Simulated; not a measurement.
# Molecular dynamics of Li15O8

The input (input.yaml):

```yaml
crystal:
  lattice:
    - [0.0, 4.67327, 4.67327]
    - [4.67327, 0.0, 4.67327]
    - [4.67327, 4.67327, 0.0]
  atoms:
    - { symbol: Li, position: [0.1421252, 0.1176221, 0.16500587] }
    - { symbol: Li, position: [0.3828022, 0.38117687, 0.34581249] }
    - { symbol: O, position: [0.03264478, -0.01214184, -0.0009387] }
    - { symbol: Li, position: [0.11096046, 0.15099289, 0.64103956] }
    - { symbol: Li, position: [0.42698646, 0.3559154, 0.89001398] }
    - { symbol: O, position: [-0.00243954, 0.03265895, 0.52436569] }
    - { symbol: Li, position: [0.13327919, 0.61351632, 0.10779761] }
    - { symbol: Li, position: [0.4585172, 0.91394639, 0.32509061] }
    - { symbol: O, position: [0.00819537, 0.46977574, 0.01874261] }
    - { symbol: Li, position: [0.11367141, 0.61983318, 0.65368096] }
    - { symbol: Li, position: [0.3722896, 0.8819147, 0.89517572] }
    - { symbol: O, position: [0.02406392, 0.48280387, 0.49557528] }
    - { symbol: Li, position: [0.85874595, 0.39889468, 0.39873618] }
    - { symbol: O, position: [0.5304216, 0.00885873, -0.03862848] }
    - { symbol: Li, position: [0.57872475, 0.13779356, 0.63357607] }
    - { symbol: Li, position: [0.86096001, 0.33180168, 0.91388104] }
    - { symbol: O, position: [0.52146931, 0.00065437, 0.51313512] }
    - { symbol: Li, position: [0.61960668, 0.64842818, 0.10106614] }
    - { symbol: Li, position: [0.84178043, 0.93107366, 0.32432881] }
    - { symbol: O, position: [0.49726411, 0.53592721, -0.01599596] }
    - { symbol: Li, position: [0.6754469, 0.64160143, 0.64057659] }
    - { symbol: Li, position: [0.85766083, 0.96552587, 0.85846017] }
    - { symbol: O, position: [0.51043078, 0.48359534, 0.47934419] }
basis:
  ecutwfc: 500.0
kpoints:
  mp_grid: { grid: [2, 2, 2] }
hamiltonian:
  xc: r2scan
scf:
  occupations: { method: fermi_dirac, width: 0.05 }
  lower_state_search: "off"
md:
  timestep: 1
  n_steps: 30
  ensemble: nvt_langevin
  temperature: 910.0
  initial_velocities: maxwell_boltzmann
  seed: 388541
  friction: 0.05
```

Run as:

```bash
$ dft run input.yaml --threads 2 --pin off --max-ram 5120MiB --backend cpu --events-out ev --progress --plain --runs-dir out
```

It goes on from the last frame of an earlier run, with new velocities.

Output, in part (step lines):

```
md step     0: t =     0.00 fs  T =   870.4 K  F+E_penalty+E_count = -7646.61867948 eV  E_kin = 2.587785 eV  (17 SCF iters)
md step     1: t =     1.00 fs  T =   963.0 K  F+E_penalty+E_count = -7646.69143736 eV  E_kin = 2.862902 eV  (16 SCF iters)
md step     2: t =     2.00 fs  T =   950.3 K  F+E_penalty+E_count = -7646.73846679 eV  E_kin = 2.825285 eV  (16 SCF iters)
md step     3: t =     3.00 fs  T =  1029.1 K  F+E_penalty+E_count = -7646.75354668 eV  E_kin = 3.059431 eV  (16 SCF iters)
md step     4: t =     4.00 fs  T =  1074.5 K  F+E_penalty+E_count = -7646.73061420 eV  E_kin = 3.194481 eV  (15 SCF iters)
md step     5: t =     5.00 fs  T =  1042.1 K  F+E_penalty+E_count = -7646.66874074 eV  E_kin = 3.098046 eV  (11 SCF iters)
md step     6: t =     6.00 fs  T =   940.0 K  F+E_penalty+E_count = -7646.58391377 eV  E_kin = 2.794567 eV  (12 SCF iters)
md step     7: t =     7.00 fs  T =   799.3 K  F+E_penalty+E_count = -7646.48725607 eV  E_kin = 2.376411 eV  (11 SCF iters)
md step     8: t =     8.00 fs  T =   722.2 K  F+E_penalty+E_count = -7646.38462242 eV  E_kin = 2.147214 eV  (12 SCF iters)
md step     9: t =     9.00 fs  T =   712.8 K  F+E_penalty+E_count = -7646.28034191 eV  E_kin = 2.119181 eV  (12 SCF iters)
md step    10: t =    10.00 fs  T =   675.1 K  F+E_penalty+E_count = -7646.18785628 eV  E_kin = 2.007077 eV  (15 SCF iters)
md step    11: t =    11.00 fs  T =   621.3 K  F+E_penalty+E_count = -7646.10459507 eV  E_kin = 1.847256 eV  (12 SCF iters)
md step    12: t =    12.00 fs  T =   760.0 K  F+E_penalty+E_count = -7646.04661401 eV  E_kin = 2.259457 eV  (12 SCF iters)
md step    13: t =    13.00 fs  T =   745.7 K  F+E_penalty+E_count = -7646.00964610 eV  E_kin = 2.216929 eV  (12 SCF iters)
md step    14: t =    14.00 fs  T =   892.9 K  F+E_penalty+E_count = -7645.97977887 eV  E_kin = 2.654484 eV  (12 SCF iters)
md step    15: t =    15.00 fs  T =   925.9 K  F+E_penalty+E_count = -7645.96355241 eV  E_kin = 2.752594 eV  (13 SCF iters)
md step    16: t =    16.00 fs  T =   905.7 K  F+E_penalty+E_count = -7645.96011359 eV  E_kin = 2.692541 eV  (11 SCF iters)
md step    17: t =    17.00 fs  T =   880.9 K  F+E_penalty+E_count = -7645.95761773 eV  E_kin = 2.618961 eV  (11 SCF iters)
md step    18: t =    18.00 fs  T =   826.3 K  F+E_penalty+E_count = -7645.94311367 eV  E_kin = 2.456640 eV  (11 SCF iters)
md step    19: t =    19.00 fs  T =   816.2 K  F+E_penalty+E_count = -7645.93088683 eV  E_kin = 2.426568 eV  (11 SCF iters)
md step    20: t =    20.00 fs  T =   914.0 K  F+E_penalty+E_count = -7645.92687654 eV  E_kin = 2.717240 eV  (15 SCF iters)
md step    21: t =    21.00 fs  T =   935.6 K  F+E_penalty+E_count = -7645.92466568 eV  E_kin = 2.781610 eV  (12 SCF iters)
md step    22: t =    22.00 fs  T =   927.5 K  F+E_penalty+E_count = -7645.91849658 eV  E_kin = 2.757402 eV  (11 SCF iters)
md step    23: t =    23.00 fs  T =   900.6 K  F+E_penalty+E_count = -7645.90412279 eV  E_kin = 2.677538 eV  (11 SCF iters)
md step    24: t =    24.00 fs  T =   850.4 K  F+E_penalty+E_count = -7645.88534443 eV  E_kin = 2.528130 eV  (12 SCF iters)
md step    25: t =    25.00 fs  T =   763.0 K  F+E_penalty+E_count = -7645.85584231 eV  E_kin = 2.268415 eV  (11 SCF iters)
md step    26: t =    26.00 fs  T =   800.3 K  F+E_penalty+E_count = -7645.81058878 eV  E_kin = 2.379168 eV  (11 SCF iters)
md step    27: t =    27.00 fs  T =   846.4 K  F+E_penalty+E_count = -7645.76518410 eV  E_kin = 2.516437 eV  (13 SCF iters)
md step    28: t =    28.00 fs  T =   938.3 K  F+E_penalty+E_count = -7645.73576887 eV  E_kin = 2.789576 eV  (12 SCF iters)
md step    29: t =    29.00 fs  T =   892.4 K  F+E_penalty+E_count = -7645.71756882 eV  E_kin = 2.652974 eV  (11 SCF iters)
md step    30: t =    30.00 fs  T =   847.9 K  F+E_penalty+E_count = -7645.68555970 eV  E_kin = 2.520898 eV  (16 SCF iters)
```

All steps were run. A run of 0.03 ps of so small a system gives no equilibrium averages. Limits of this set-up: coarse k mesh, odd electron count without spin.

Mean squared displacements from the first frame to the last, about the centre of mass: Li 0.10 Å², O 0.07 Å².

Last frame:

```xyz
23
Lattice="0.0000 4.6733 4.6733 4.6733 0.0000 4.6733 4.6733 4.6733 0.0000" Properties=species:S:1:pos:R:3
Li 1.212 1.018 1.394
Li 3.172 3.469 3.240
O 0.051 0.293 0.096
Li 3.617 3.449 1.166
Li 5.778 5.910 3.623
O 2.553 2.415 0.071
Li 3.498 1.151 3.497
Li 5.677 3.773 6.450
O 2.456 0.130 2.343
Li 5.903 3.592 3.932
Li 8.248 5.984 5.886
O 4.926 2.429 2.268
Li 3.618 6.015 5.734
O 0.047 2.367 2.301
Li 3.546 5.435 3.686
Li 5.958 8.187 5.482
O 2.452 4.873 2.412
Li 3.330 3.530 6.029
Li 6.042 5.796 8.545
O 2.324 2.288 4.733
Li 5.944 5.940 5.942
Li 8.568 8.008 8.365
O 4.867 4.907 4.997
```

The run took 12 min on 2 threads of AMD EPYC 7R43 64-Core Processor (Zen 3), on a shared host, peak memory 1.2 GiB.
